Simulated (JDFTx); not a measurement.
Crystal: MoRh.

```
Rh Mo
1.0
     2.79543    0.00000    0.00000
    -1.39772    2.42092    0.00000
     0.00000    0.00000    4.43737
Rh Mo
1 1
Direct
  0.33333 0.66667 0.00000
  0.00000 0.00000 0.50000
```

The cell comes from a database or a generator and needn't be the stable form of this composition.

| Quantity | Value |
| --- | --- |
| Program | JDFTx 1.7.0 (patched build) |
| Task | single point |
| Functional | PBEsol |
| Potentials or basis | PseudoDojo-SR-PBEsol-0.4.1-standard with smoothed tails |
| Cutoff | 1197 eV |
| Density cutoff | 9578 eV |
| k mesh | 11 × 11 × 6 |
| Occupations | fermi-dirac, width 0.05 eV |
| Spin | no spin polarisation |

On this cell: pressure -12.3 GPa; largest force under 0.003 eV/Å; band gap on the k mesh none (metal or under the smearing width).

The same run follows on a disturbed copy (atoms moved at random, drawn with an rms of 0.05 Å):

```
Rh Mo
1.0
     2.79543    0.00000    0.00000
    -1.39772    2.42092    0.00000
     0.00000    0.00000    4.43737
Rh Mo
1 1
Cartesian
  -0.0640 1.6546 0.0079
  0.0171 -0.0153 2.2377
```

What does the disturbed cell give?

The energy (extrapolated to zero smearing) moves by +9.1 meV/atom; pressure -12.0 GPa; largest force 0.385 eV/Å; band gap on the k mesh none (metal or under the smearing width).

Forces in eV/Å, atoms in the order of the input:
```
Rh   0.309 -0.220  0.067
Mo  -0.309  0.220 -0.067
```

Stress tensor (GPa, compression positive):
```
-11.89  -0.85   0.12
 -0.85 -13.10  -0.08
  0.12  -0.08 -11.05
```

Time and hardware: of two timed runs behind this (PBEsol single point; inputs of 2 atoms), the shorter took 2.3 min of wall time and the longer 11 min, on one thread of AMD EPYC 7R43 (Zen 3). Launch command: `jdftx -c 1 -i MoRh.in -o MoRh.out`. The hosts were shared, so the times are rough.
